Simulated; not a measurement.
# Ta2H3: from a guess to a relaxed structure

Where does this trial cell of Ta2H3 go when cell and atoms are let free?

Method: DFT PBE, scalar-relativistic, plane waves, PAW.

## (1) The structure to begin with

Symmetry: P-4m2, No. 115, tetragonal system. Conventional cell: a = 2.977 Å, b = 2.977 Å, c = 5.516 Å, α = 90.00°, β = 90.00°, γ = 90.00°. Ta (site symmetry 2mm) has 7 H at 2.05 to 2.19 Å in its first shell of neighbours. Around H (site symmetry -4m2) lie 4 Ta at 2.05 Å. H (site symmetry 2mm) is surrounded by 5 Ta at 2.07 to 2.19 Å.

Coordinates:

```
CELL_PARAMETERS angstrom
2.97653 0.00000 0.00000
0.00000 2.97653 0.00000
0.00000 0.00000 5.51572
ATOMIC_POSITIONS crystal
Ta 0.50000 0.00000 0.25601
Ta 0.00000 0.50000 0.74399
H 0.00000 0.00000 0.00000
H 0.50000 0.00000 0.63162
H 0.00000 0.50000 0.36838
```

Recipe of the guess: species swapped into a database cell of P2Rh3 (P-4m2, No. 115), with Ta on the P sites and H on the Rh sites. Its size is a rough estimate.

## (2) The guess as it stands, on a coarse mesh

Contents of input.yaml:

```yaml
crystal:
  lattice:
    - [2.97653108, 0.0, 0.0]
    - [0.0, 2.97653108, 0.0]
    - [0.0, 0.0, 5.51571876]
  atoms:
    - { symbol: Ta, position: [0.5, 0.0, 0.25600602] }
    - { symbol: Ta, position: [0.0, 0.5, 0.74399398] }
    - { symbol: H, position: [0.0, 0.0, 0.0] }
    - { symbol: H, position: [0.5, 0.0, 0.63161503] }
    - { symbol: H, position: [0.0, 0.5, 0.36838497] }
basis:
  ecutwfc: 420
kpoints:
  mp_grid: { grid: [6, 6, 4] }
hamiltonian:
  xc: pbe
scf:
  occupations: { method: gaussian, width: 0.1 }
  lower_state_search: "off"
output:
  forces: true
  stress: true
  eigenvalues: true
```

The run is started by

```console
dft run input.yaml --threads 1 --pin off --max-ram 2560MiB --backend cpu --events-out ev --progress --plain --runs-dir out
```

Standard output, cut to the lines that bear on the results:

```text
Warning: RAYON_NUM_THREADS=1 ignored (pool sized by the plan → 1); use --threads N
[...]
Pseudopotentials: kind: paw
Pseudopotential: Ta, paw, valence charge 13, recommended cutoff 420 eV (normal), Ta.paw
Pseudopotential: H, paw, valence charge 1, recommended cutoff 420 eV (normal), H.paw
Functional definition: PBE
[...]
Crystal: 5 atoms, lattice volume = 48.868 Å³
Basis set: ecut = 420 eV, 951 PW (Γ), exchange–correlation on 40×40×80 points (8 copies of the dense FFT grid, shifted against one another)
Bands: 20, of which v1, the nominal top of the filled ones, is band 15 counted from 1 (14 counted from 0)
Symmetry: 8 space group operations
Space group: P-4m2 (ITA 115), of the structure as read, at distance tolerance 3.7e-5 Å
[...]
--- Forces (eV/Å), atoms counted from 1 ---
  atom   1  Ta    -0.00000000    -0.00000000     0.03133549
  atom   2  Ta    -0.00000000     0.00000000    -0.03133549
  atom   3  H     -0.00000000     0.00000000     0.00000000
  atom   4  H     -0.00000000     0.00000000     0.14770195
  atom   5  H      0.00000000     0.00000000    -0.14770195
[...]
--- Stress (GPa, compression-positive) ---
      -13.744153       0.000000       0.000000
        0.000000     -13.744153      -0.000000
        0.000000      -0.000000     -24.356831
  P = ⅓ Tr σ = -17.2817 GPa (-172.817 kbar)
--- Band table (eV; the first three rows and the last of 30) ---
  k-point 0: bands = ["-53.3903", "-53.3750", "-20.1217", "-19.8130", "-19.6236", "-19.6236", "-19.5125", "-19.5125", "4.0225", "7.3596", "9.1454", "12.2314", "13.1572", "14.1833", "15.7297", "15.7297", "18.5927", "18.7593", "18.7593", "19.1037"]
[...]
```

Run time: 2.2 s. Hardware: 1 thread of Arm Neoverse V1, shared host; peak memory 0.3 GiB.

Read-out: pressure -17.3 GPa, largest force 0.15 eV/Å, gap on this mesh none (metal). A cheap, loose relaxation comes first.

## (3) Coarse relaxation

Edit input.yaml of step 2 so:

```diff
@@ -24 +24,6 @@
   eigenvalues: true
+relax:
+  adjacent_minimum: "off"
+  f_tol: 0.04
+  max_steps: 70
+  cell: { stress_tol: 0.4 }
```

The run is started by

```console
dft run input.yaml --threads 1 --pin off --max-ram 2560MiB --backend cpu --events-out ev --progress --plain --runs-dir out
```

Standard output:

```text
Warning: RAYON_NUM_THREADS=1 ignored (pool sized by the plan → 1); use --threads N
Engine: dft, aarch64-unknown-linux-gnu
[... 4 set-up lines as earlier in the session ...]
  parameter kappa = 0.804
  parameter beta = 0.06672455060314922
  exchange = pbe_x(kappa = kappa, mu = beta*pi^2/3)
  correlation = pbe_c(beta = beta)
Crystal: 5 atoms, lattice volume = 48.868 Å³
Basis set: ecut = 420 eV, 951 PW (Γ), exchange–correlation on 40×40×80 points (8 copies of the dense FFT grid, shifted against one another)
Bands: 20, of which v1, the nominal top of the filled ones, is band 15 counted from 1 (14 counted from 0)
[... 2 set-up lines as earlier in the session ...]
k-points: 30 of 144 (time reversal used)
Non-local potential: Ta, projectors of the file, l = 0: 3, l = 1: 2, l = 2: 2, l = 3: 1
Non-local potential: H, projectors of the file, l = 0: 2, l = 1: 1
PAW form: soft (Blöchl's): semilocal exchange-correlation on the pseudo side does not see the compensation charge
PAW one-centre angular grid: Ta, 590 points (default); XC on 64 Gauss nodes
PAW one-centre angular grid: H, 110 points (default); XC on 64 Gauss nodes
Initial density: superposition of atomic densities (neutral atoms: chi_scale 0, normalization atom), corrected by the library's trained network
Initial wavefunctions: pseudopotential atomic-orbital guess
Functional: x = pbe(κ = 0.804, μ = 0.2195149727645171), c = pbe(β = 0.06672455060314922)
SCF iter   1: F=—  HF=-19911.809440 eV  |F-HF|=—  |Δ(HF+E_count)|=         —  Δρ=6.23e-3  dr2=1.24e-2  ethr=1.77e-3  ⟨swp⟩=5.0  Hψ=2590  notcnv=0
preconditioner: auto → none  [insulator: Δε(μ)=0.117 eV  Ē_g=6.397 eV  σ=0.100 eV  W_gap=0.58  n_scr=16 (ndim 8)  ℏωp=19.2 eV  f_vac=0.000  D(μ)=1.33/eV (n_scr^D=6)  ε∞_Penn≈10.0]
SCF iter   2: F=—  HF=-19911.809403 eV  |F-HF|=—  |Δ(HF+E_count)|=   3.65e-5  Δρ=2.84e-3  dr2=2.09e-3  ethr=4.27e-5  ⟨swp⟩=1.7  Hψ=936  notcnv=0
SCF iter   3: F=—  HF=-19911.810128 eV  |F-HF|=—  |Δ(HF+E_count)|=   7.25e-4  Δρ=6.87e-4  dr2=8.77e-4  ethr=7.21e-6  ⟨swp⟩=2.0  Hψ=768  notcnv=0
SCF iter   4: F=—  HF=-19911.809936 eV  |F-HF|=—  |Δ(HF+E_count)|=   1.92e-4  Δρ=2.96e-4  dr2=3.69e-5  ethr=3.03e-6  ⟨swp⟩=2.0  Hψ=817  notcnv=0
SCF iter   5: F=—  HF=-19911.809929 eV  |F-HF|=—  |Δ(HF+E_count)|=   7.47e-6  Δρ=7.34e-5  dr2=1.00e-6  ethr=1.27e-7  ⟨swp⟩=2.0  Hψ=783  notcnv=0
SCF iter   6: F=-19911.809930 eV  HF=-19911.809930 eV  |F-HF|=1.21e-8  |Δ(HF+E_count)|=   6.16e-7  Δρ=1.13e-5  dr2=2.29e-8  ethr=3.45e-10  ⟨swp⟩=7.0  Hψ=2684  notcnv=0
SCF 1 converged in 6 iterations: F = -19911.809930 eV  dr2 = 2.29e-8
relax step   1: F+E_penalty+E_count = -19911.80992960 eV  Δ(F+E_penalty+E_count) = +0.000e0 eV  max|allowed force component| = 1.477e-1 eV/Å  Δτ_max = 0.0000 Å  P = -17.282 GPa  Ω = 48.868 Å³  (6 SCF iters, dr2 threshold 1.00e-7 eV, accepted)
Crystal: 5 atoms, lattice volume = 44.119 Å³
Basis set: ecut = 420 eV, 837 PW (Γ), exchange–correlation on 40×40×80 points (8 copies of the dense FFT grid, shifted against one another)
Initial density: handed on by an earlier stage of this run
Initial wavefunctions: those handed on with the density
iter 1 solved again at ethr=6.93e-5 eV; its pass at ethr=3.10e-3 eV (dr2=2.01e-2 eV) is discarded
SCF iter   1: F=—  HF=-19912.178399 eV  |F-HF|=—  |Δ(HF+E_count)|=         —  Δρ=8.07e-3  dr2=2.08e-2  ethr=6.93e-5  ⟨swp⟩=1.1  Hψ=3547  notcnv=0
preconditioner: auto → Kerker (q_TF=auto, 2.544 Å⁻¹)  [metal: Δε(μ)=0.014 eV  Ē_g=7.073 eV  σ=0.100 eV  W_gap=0.08  n_scr=16 (ndim 8)  ℏωp=20.2 eV  f_vac=0.000  D(μ)=1.05/eV (n_scr^D=2)]
SCF iter   2: F=—  HF=-19912.175004 eV  |F-HF|=—  |Δ(HF+E_count)|=   3.39e-3  Δρ=4.46e-3  dr2=6.89e-3  ethr=6.93e-5  ⟨swp⟩=1.2  Hψ=605  notcnv=0
SCF iter   3: F=—  HF=-19912.173319 eV  |F-HF|=—  |Δ(HF+E_count)|=   1.69e-3  Δρ=4.56e-4  dr2=1.67e-4  ethr=2.38e-5  ⟨swp⟩=2.0  Hψ=750  notcnv=0
SCF iter   4: F=—  HF=-19912.173336 eV  |F-HF|=—  |Δ(HF+E_count)|=   1.72e-5  Δρ=9.87e-5  dr2=7.16e-6  ethr=5.75e-7  ⟨swp⟩=2.0  Hψ=788  notcnv=0
SCF iter   5: F=-19912.173334 eV  HF=-19912.173335 eV  |F-HF|=1.05e-7  |Δ(HF+E_count)|=   1.58e-6  Δρ=2.00e-5  dr2=2.16e-7  ethr=1.72e-9  ⟨swp⟩=4.2  Hψ=2909  notcnv=0
SCF 2 converged in 5 iterations: F = -19912.173334 eV  dr2 = 2.16e-7
relax step   2: F+E_penalty+E_count = -19912.17333441 eV  Δ(F+E_penalty+E_count) = -3.634e-1 eV  max|allowed force component| = 2.285e-1 eV/Å  Δτ_max = 0.0217 Å  P = -1.710 GPa  Ω = 44.119 Å³  energy of the carried Pulay correction = +4.834e-3 eV  (5 SCF iters, dr2 threshold 5.00e-7 eV, accepted)
Crystal: 5 atoms, lattice volume = 43.242 Å³
Basis set: ecut = 420 eV, 821 PW (Γ), exchange–correlation on 40×40×80 points (8 copies of the dense FFT grid, shifted against one another)
iter 1 solved again at ethr=4.53e-5 eV; its pass at ethr=3.10e-3 eV (dr2=1.31e-2 eV) is discarded
SCF iter   1: F=—  HF=-19912.291650 eV  |F-HF|=—  |Δ(HF+E_count)|=         —  Δρ=7.88e-3  dr2=1.32e-2  ethr=4.53e-5  ⟨swp⟩=1.2  Hψ=3945  notcnv=0
preconditioner: auto → Kerker (q_TF=auto, 2.553 Å⁻¹)  [metal: Δε(μ)=0.088 eV  Ē_g=7.206 eV  σ=0.100 eV  W_gap=0.46  n_scr=16 (ndim 8)  ℏωp=20.4 eV  f_vac=0.000  D(μ)=1.67/eV (n_scr^D=16)]
SCF iter   2: F=—  HF=-19912.291102 eV  |F-HF|=—  |Δ(HF+E_count)|=   5.49e-4  Δρ=4.74e-3  dr2=5.24e-3  ethr=4.53e-5  ⟨swp⟩=1.0  Hψ=600  notcnv=0
SCF iter   3: F=—  HF=-19912.290646 eV  |F-HF|=—  |Δ(HF+E_count)|=   4.55e-4  Δρ=4.04e-4  dr2=6.62e-5  ethr=1.81e-5  ⟨swp⟩=1.1  Hψ=602  notcnv=0
SCF iter   4: F=—  HF=-19912.290651 eV  |F-HF|=—  |Δ(HF+E_count)|=   4.97e-6  Δρ=6.96e-5  dr2=3.46e-6  ethr=2.28e-7  ⟨swp⟩=2.0  Hψ=792  notcnv=0
SCF iter   5: F=-19912.290651 eV  HF=-19912.290651 eV  |F-HF|=7.19e-8  |Δ(HF+E_count)|=   6.40e-7  Δρ=1.51e-5  dr2=1.36e-7  ethr=1.72e-9  ⟨swp⟩=6.7  Hψ=2726  notcnv=0
SCF 3 converged in 5 iterations: F = -19912.290651 eV  dr2 = 1.36e-7
relax step   3: F+E_penalty+E_count = -19912.29065067 eV  Δ(F+E_penalty+E_count) = -1.173e-1 eV  max|allowed force component| = 1.069e-1 eV/Å  Δτ_max = 0.1070 Å  P = +0.728 GPa  Ω = 43.242 Å³  energy of the carried Pulay correction = +5.781e-3 eV  (5 SCF iters, dr2 threshold 5.00e-7 eV, accepted)
Crystal: 5 atoms, lattice volume = 43.108 Å³
Basis set: ecut = 420 eV, 825 PW (Γ), exchange–correlation on 40×40×80 points (8 copies of the dense FFT grid, shifted against one another)
iter 1 solved again at ethr=3.34e-5 eV; its pass at ethr=3.10e-3 eV (dr2=9.68e-3 eV) is discarded
SCF iter   1: F=—  HF=-19912.307405 eV  |F-HF|=—  |Δ(HF+E_count)|=         —  Δρ=5.93e-3  dr2=9.84e-3  ethr=3.34e-5  ⟨swp⟩=1.9  Hψ=3707  notcnv=0
preconditioner: auto → Kerker (q_TF=auto, 2.554 Å⁻¹)  [metal: Δε(μ)=0.055 eV  Ē_g=7.235 eV  σ=0.100 eV  W_gap=0.30  n_scr=14 (ndim 8)  ℏωp=20.4 eV  f_vac=0.000  D(μ)=2.16/eV (n_scr^D=20)]
SCF iter   2: F=—  HF=-19912.306884 eV  |F-HF|=—  |Δ(HF+E_count)|=   5.21e-4  Δρ=3.59e-3  dr2=4.12e-3  ethr=3.34e-5  ⟨swp⟩=1.0  Hψ=600  notcnv=0
SCF iter   3: F=—  HF=-19912.306350 eV  |F-HF|=—  |Δ(HF+E_count)|=   5.34e-4  Δρ=3.58e-4  dr2=6.38e-5  ethr=1.42e-5  ⟨swp⟩=2.1  Hψ=707  notcnv=0
SCF iter   4: F=—  HF=-19912.306311 eV  |F-HF|=—  |Δ(HF+E_count)|=   3.98e-5  Δρ=5.36e-5  dr2=1.31e-6  ethr=2.20e-7  ⟨swp⟩=2.0  Hψ=787  notcnv=0
SCF iter   5: F=-19912.306310 eV  HF=-19912.306310 eV  |F-HF|=2.73e-8  |Δ(HF+E_count)|=   1.27e-7  Δρ=1.33e-5  dr2=7.62e-8  ethr=1.72e-9  ⟨swp⟩=6.4  Hψ=2563  notcnv=0
SCF 4 converged in 5 iterations: F = -19912.306310 eV  dr2 = 7.62e-8
relax step   4: F+E_penalty+E_count = -19912.30631041 eV  Δ(F+E_penalty+E_count) = -1.566e-2 eV  max|allowed force component| = 1.195e-1 eV/Å  Δτ_max = 0.0931 Å  P = +0.513 GPa  Ω = 43.108 Å³  energy of the carried Pulay correction = +5.929e-3 eV  (5 SCF iters, dr2 threshold 5.00e-7 eV, accepted)
Crystal: 5 atoms, lattice volume = 43.337 Å³
Basis set: ecut = 420 eV, 813 PW (Γ), exchange–correlation on 40×40×80 points (8 copies of the dense FFT grid, shifted against one another)
iter 1 solved again at ethr=7.82e-6 eV; its pass at ethr=3.10e-3 eV (dr2=2.27e-3 eV) is discarded
SCF iter   1: F=—  HF=-19912.312858 eV  |F-HF|=—  |Δ(HF+E_count)|=         —  Δρ=1.99e-3  dr2=2.14e-3  ethr=7.82e-6  ⟨swp⟩=2.1  Hψ=3690  notcnv=0
preconditioner: auto → Kerker (q_TF=auto, 2.552 Å⁻¹)  [metal: Δε(μ)=0.008 eV  Ē_g=7.187 eV  σ=0.100 eV  W_gap=0.04  n_scr=14 (ndim 8)  ℏωp=20.3 eV  f_vac=0.000  D(μ)=1.85/eV (n_scr^D=16)]
SCF iter   2: F=—  HF=-19912.312545 eV  |F-HF|=—  |Δ(HF+E_count)|=   3.13e-4  Δρ=1.19e-3  dr2=8.92e-4  ethr=7.38e-6  ⟨swp⟩=1.0  Hψ=600  notcnv=0
SCF iter   3: F=—  HF=-19912.312315 eV  |F-HF|=—  |Δ(HF+E_count)|=   2.29e-4  Δρ=1.54e-4  dr2=2.04e-5  ethr=3.08e-6  ⟨swp⟩=2.0  Hψ=765  notcnv=0
SCF iter   4: F=—  HF=-19912.312288 eV  |F-HF|=—  |Δ(HF+E_count)|=   2.76e-5  Δρ=3.22e-5  dr2=3.43e-7  ethr=1.72e-9  ⟨swp⟩=4.9  Hψ=3039  notcnv=0
SCF iter   5: F=-19912.312288 eV  HF=-19912.312288 eV  |F-HF|=6.46e-9  |Δ(HF+E_count)|=   4.54e-8  Δρ=5.27e-6  dr2=1.44e-8  ethr=1.18e-9  ⟨swp⟩=2.8  Hψ=1973  notcnv=0
SCF 5 converged in 5 iterations: F = -19912.312288 eV  dr2 = 1.44e-8
relax step   5: F+E_penalty+E_count = -19912.31228784 eV  Δ(F+E_penalty+E_count) = -5.977e-3 eV  max|allowed force component| = 1.792e-2 eV/Å  Δτ_max = 0.0206 Å  P = -0.455 GPa  Ω = 43.337 Å³  energy of the carried Pulay correction = +5.678e-3 eV  (5 SCF iters, dr2 threshold 5.00e-7 eV, accepted)
Crystal: 5 atoms, lattice volume = 43.239 Å³
iter 1 solved again at ethr=2.39e-7 eV; its pass at ethr=3.10e-3 eV (dr2=6.92e-5 eV) is discarded
SCF iter   1: F=—  HF=-19912.312591 eV  |F-HF|=—  |Δ(HF+E_count)|=         —  Δρ=3.31e-4  dr2=6.52e-5  ethr=2.39e-7  ⟨swp⟩=2.0  Hψ=3201  notcnv=0
preconditioner: auto → Kerker (q_TF=auto, 2.553 Å⁻¹)  [metal: Δε(μ)=0.057 eV  Ē_g=7.208 eV  σ=0.100 eV  W_gap=0.30  n_scr=14 (ndim 8)  ℏωp=20.4 eV  f_vac=0.000  D(μ)=1.84/eV (n_scr^D=16)]
SCF iter   2: F=—  HF=-19912.312569 eV  |F-HF|=—  |Δ(HF+E_count)|=   2.28e-5  Δρ=1.98e-4  dr2=2.74e-5  ethr=2.25e-7  ⟨swp⟩=1.0  Hψ=601  notcnv=0
SCF iter   3: F=—  HF=-19912.312562 eV  |F-HF|=—  |Δ(HF+E_count)|=   7.02e-6  Δρ=2.75e-5  dr2=7.99e-7  ethr=9.46e-8  ⟨swp⟩=2.0  Hψ=738  notcnv=0
SCF iter   4: F=-19912.312561 eV  HF=-19912.312561 eV  |F-HF|=5.36e-9  |Δ(HF+E_count)|=   2.60e-7  Δρ=8.57e-6  dr2=1.77e-8  ethr=1.72e-9  ⟨swp⟩=5.9  Hψ=2406  notcnv=0
SCF 6 converged in 4 iterations: F = -19912.312561 eV  dr2 = 1.77e-8
relax step   6: F+E_penalty+E_count = -19912.31256127 eV  Δ(F+E_penalty+E_count) = -2.734e-4 eV  max|allowed force component| = 1.402e-2 eV/Å  Δτ_max = 0.0044 Å  P = -0.013 GPa  Ω = 43.239 Å³  energy of the carried Pulay correction = +5.785e-3 eV  (4 SCF iters, dr2 threshold 5.00e-7 eV, accepted)
Basis set: ecut = 420 eV, 813 PW (Γ), exchange–correlation on 40×40×72 points (8 copies of the dense FFT grid, shifted against one another)
Initial wavefunctions: pseudopotential atomic-orbital guess (no wavefunctions were taken with the density)
iter 1 solved again at ethr=5.06e-8 eV; its pass at ethr=3.10e-3 eV (dr2=1.47e-5 eV) is discarded
SCF iter   1: F=—  HF=-19912.308974 eV  |F-HF|=—  |Δ(HF+E_count)|=         —  Δρ=3.06e-4  dr2=4.16e-6  ethr=5.06e-8  ⟨swp⟩=4.0  Hψ=4408  notcnv=0
preconditioner: auto → Kerker (q_TF=auto, 2.553 Å⁻¹)  [metal: Δε(μ)=0.055 eV  Ē_g=7.208 eV  σ=0.100 eV  W_gap=0.29  n_scr=14 (ndim 8)  ℏωp=20.4 eV  f_vac=0.000  D(μ)=1.84/eV (n_scr^D=16)]
SCF iter   2: F=—  HF=-19912.308975 eV  |F-HF|=—  |Δ(HF+E_count)|=   1.54e-6  Δρ=1.64e-4  dr2=1.18e-6  ethr=1.44e-8  ⟨swp⟩=2.0  Hψ=690  notcnv=0
SCF iter   3: F=—  HF=-19912.308981 eV  |F-HF|=—  |Δ(HF+E_count)|=   6.01e-6  Δρ=3.74e-6  dr2=1.83e-9  ethr=1.10e-11  ⟨swp⟩=4.6  Hψ=2678  notcnv=0
SCF iter   4: F=-19912.308981 eV  HF=-19912.308981 eV  |F-HF|=1.82e-11  |Δ(HF+E_count)|=   3.21e-9  Δρ=4.63e-7  dr2=5.56e-11  ethr=6.31e-12  ⟨swp⟩=2.3  Hψ=1957  notcnv=0
SCF 7 converged in 4 iterations: F = -19912.308981 eV  dr2 = 5.56e-11
relax step   7: F+E_penalty+E_count = -19912.30898112 eV  Δ(F+E_penalty+E_count) = +3.580e-3 eV  max|allowed force component| = 1.398e-2 eV/Å  Δτ_max = 0.0000 Å  P = -0.056 GPa  Ω = 43.239 Å³  stress off target by 1.49e-1 GPa  SCF on the basis re-selected at this cell (its energy is not comparable with the rows above)  (4 SCF iters)
basis re-selected at this cell: Δ(F+E_penalty+E_count) = +3.580e-3 eV, ΔP = -0.043 GPa vs the last step (what re-selecting the basis moved, of the pressure what is left beyond the Pulay correction that the steps carried, after the strain that the cell walked since its last selection, with what the two solves' SCF thresholds leave and, on support functions, any second-order correction that the steps lacked; it is no measure of the basis error at this ecutwfc). The dense FFT grid was sized anew with the basis: this SCF ran on 20×20×36 points, the steps before it on 20×20×40, so part of this shift can come from that change (see relax.cell in the input reference). This SCF's stress stands 1.49e-1 GPa from its target on what of the cell is left free (relax.cell.stress_tol is 4.00e-1 GPa) and its largest allowed force component is 1.40e-2 eV/Å (relax.f_tol is 4.00e-2 eV/Å): within both
SCF converged after 4 iterations
Free energy (F): -19912.308981 eV
Harris-Foulkes:  -19912.308981 eV  (|F-HF|=1.82e-11)
Internal energy: -19912.299784 eV  (E = F + TS)
E sigma→0 (E₀):  -19912.304382 eV
Entropy (-TS):   -0.009197 eV (-1.839 meV/atom)
Fermi energy:    17.508779 eV
--- Per-component energies (eV) ---
  E_band       = -245.003953
  E_kinetic    = 776.794681
  E_local      = -1207.992954  (includes V_loc(G=0)·N_el)
  E_nonlocal   = 33.029346
  E_hartree    = 413.836171
  E_xc         = -465.963975
  E_vxc        = -445.873720  (∫ρ·V_xc dr)
  E_paw        = -16795.151172  (= ΣΔE_a)
  E_vpaw       = -228.630391  (= ΣTr[D̂ρ^β])
  E_aug_tail   = -0.003118  (compensation charges beyond the density's cutoff)
  E_ewald      = -2666.848763
  E_smearing   = -0.009197  (= −TS)
  E_closure    = 0.000000  (closes the sum)
  Σ components = -19912.308981   (vs F -19912.308981, Δ=0.00e0)
--- Forces (eV/Å), atoms counted from 1 ---
  atom   1  Ta     0.00000000    -0.00000000    -0.01398415
  atom   2  Ta     0.00000000    -0.00000000     0.01398415
  atom   3  H      0.00000000    -0.00000000    -0.00000000
  atom   4  H     -0.00000000    -0.00000000    -0.00206265
  atom   5  H      0.00000000    -0.00000000     0.00206265
  max |Σ_I F_I| component: 6.90e-17 eV/Å
--- Stress (GPa, compression-positive) ---
       -0.008777      -0.000000       0.000000
       -0.000000      -0.008777       0.000000
        0.000000       0.000000      -0.149154
  P = ⅓ Tr σ = -0.0556 GPa (-0.556 kbar)
--- Band table (eV; the first three rows and the last of 30) ---
  k-point 0: bands = ["-50.8455", "-50.7985", "-17.7656", "-17.1786", "-17.1786", "-17.1610", "-16.9815", "-16.9815", "5.4020", "8.8061", "11.6729", "14.7100", "15.8936", "17.3471", "17.3471", "17.8803", "20.5012", "21.6646", "21.9353", "21.9353"]
  k-point 1: bands = ["-50.8391", "-50.8049", "-17.6839", "-17.2534", "-17.1632", "-17.1632", "-16.9974", "-16.9974", "5.9301", "8.4847", "11.6417", "14.3888", "15.5197", "16.9428", "17.7418", "17.7418", "20.6475", "20.6742", "20.6742", "21.4836"]
  k-point 2: bands = ["-50.8279", "-50.8161", "-17.5122", "-17.4357", "-17.1441", "-17.1441", "-17.0171", "-17.0171", "7.1574", "7.3629", "11.6987", "14.5230", "14.8419", "16.0805", "18.6818", "18.6818", "19.1644", "19.1644", "20.9339", "21.1629"]
  k-point 29: bands = ["-50.7611", "-50.7611", "-17.6742", "-17.6529", "-17.5332", "-17.4689", "-17.3367", "-17.3367", "9.5349", "9.5349", "10.3448", "15.0076", "15.1706", "15.9379", "16.8948", "16.8948", "23.0835", "23.0835", "23.1788", "23.6408"]
--- Relaxed structure (6 steps of the walk, 6 accepted, 1 SCFs on fresh bases) ---
  F+E_penalty+E_count = -19912.30898112 eV   max|allowed force component| = 1.398e-2 eV/Å   (the final SCF, on the basis selected at the relaxed cell)
  cell:  # Å, volume = 43.2389 Å³
    - [2.982962206883373, -4.076773683536341e-33, 1.0366577864570321e-17]
    - [-4.703969634849624e-33, 2.982962206883373, 7.68315040358772e-33]
    - [1.9209988563133443e-17, 1.4237411160165128e-32, 4.859357955259534]
  atoms:
    - { symbol: Ta, position: [0.5, -8.152683995921578e-34, 0.25845854619210407] }
    - { symbol: Ta, position: [1.2614080112728955e-19, 0.5, 0.7415414538078962] }
    - { symbol: H, position: [-1.2358433676357313e-33, 2.614035185993903e-33, -5.032086809231894e-19] }
    - { symbol: H, position: [0.5, 2.846969014448808e-34, 0.6688961860560012] }
    - { symbol: H, position: [1.9174820260822575e-18, 0.5, 0.33110381394399885] }
```

Wall time 19 s (1 thread of Arm Neoverse V1, shared host); peak memory 0.32 GiB.

Relaxation path:

| step | E - E(step 1) (eV/cell) | largest force component (eV/Å) | pressure (GPa) | volume (Å³) |
| --- | --- | --- | --- | --- |
| 1 | 0.0000 | 0.1477 | -17.28 | 48.87 |
| 2 | -0.3634 | 0.2285 | -1.71 | 44.12 |
| 3 | -0.4807 | 0.1069 | 0.73 | 43.24 |
| 4 | -0.4964 | 0.1195 | 0.51 | 43.11 |
| 5 | -0.5024 | 0.0179 | -0.45 | 43.34 |
| 6 | -0.5026 | 0.0140 | -0.01 | 43.24 |
| 7 | -0.4991 | 0.0140 | -0.06 | 43.24 |

Step 1 is the start. Step 7 repeats the geometry before it on a plane-wave basis chosen anew for that cell, so its energy need not be comparable with the rows above.

|  | before | after | change |
| --- | --- | --- | --- |
| a (Å) | 2.977 | 2.983 | +0.2 % |
| b (Å) | 2.977 | 2.983 | +0.2 % |
| c (Å) | 5.516 | 4.859 | -11.9 % |
| volume (Å³/atom) | 9.77 | 8.65 | -11.5 % |
| shortest distance (Å) | 2.052 | 1.950 | -5.0 % |
| space group (0.01 Å) | P-4m2 | P-4m2 | same |

The run keeps the 8 symmetry operations of the start, so it could not have lowered the symmetry.

[end of part 1 of 3]
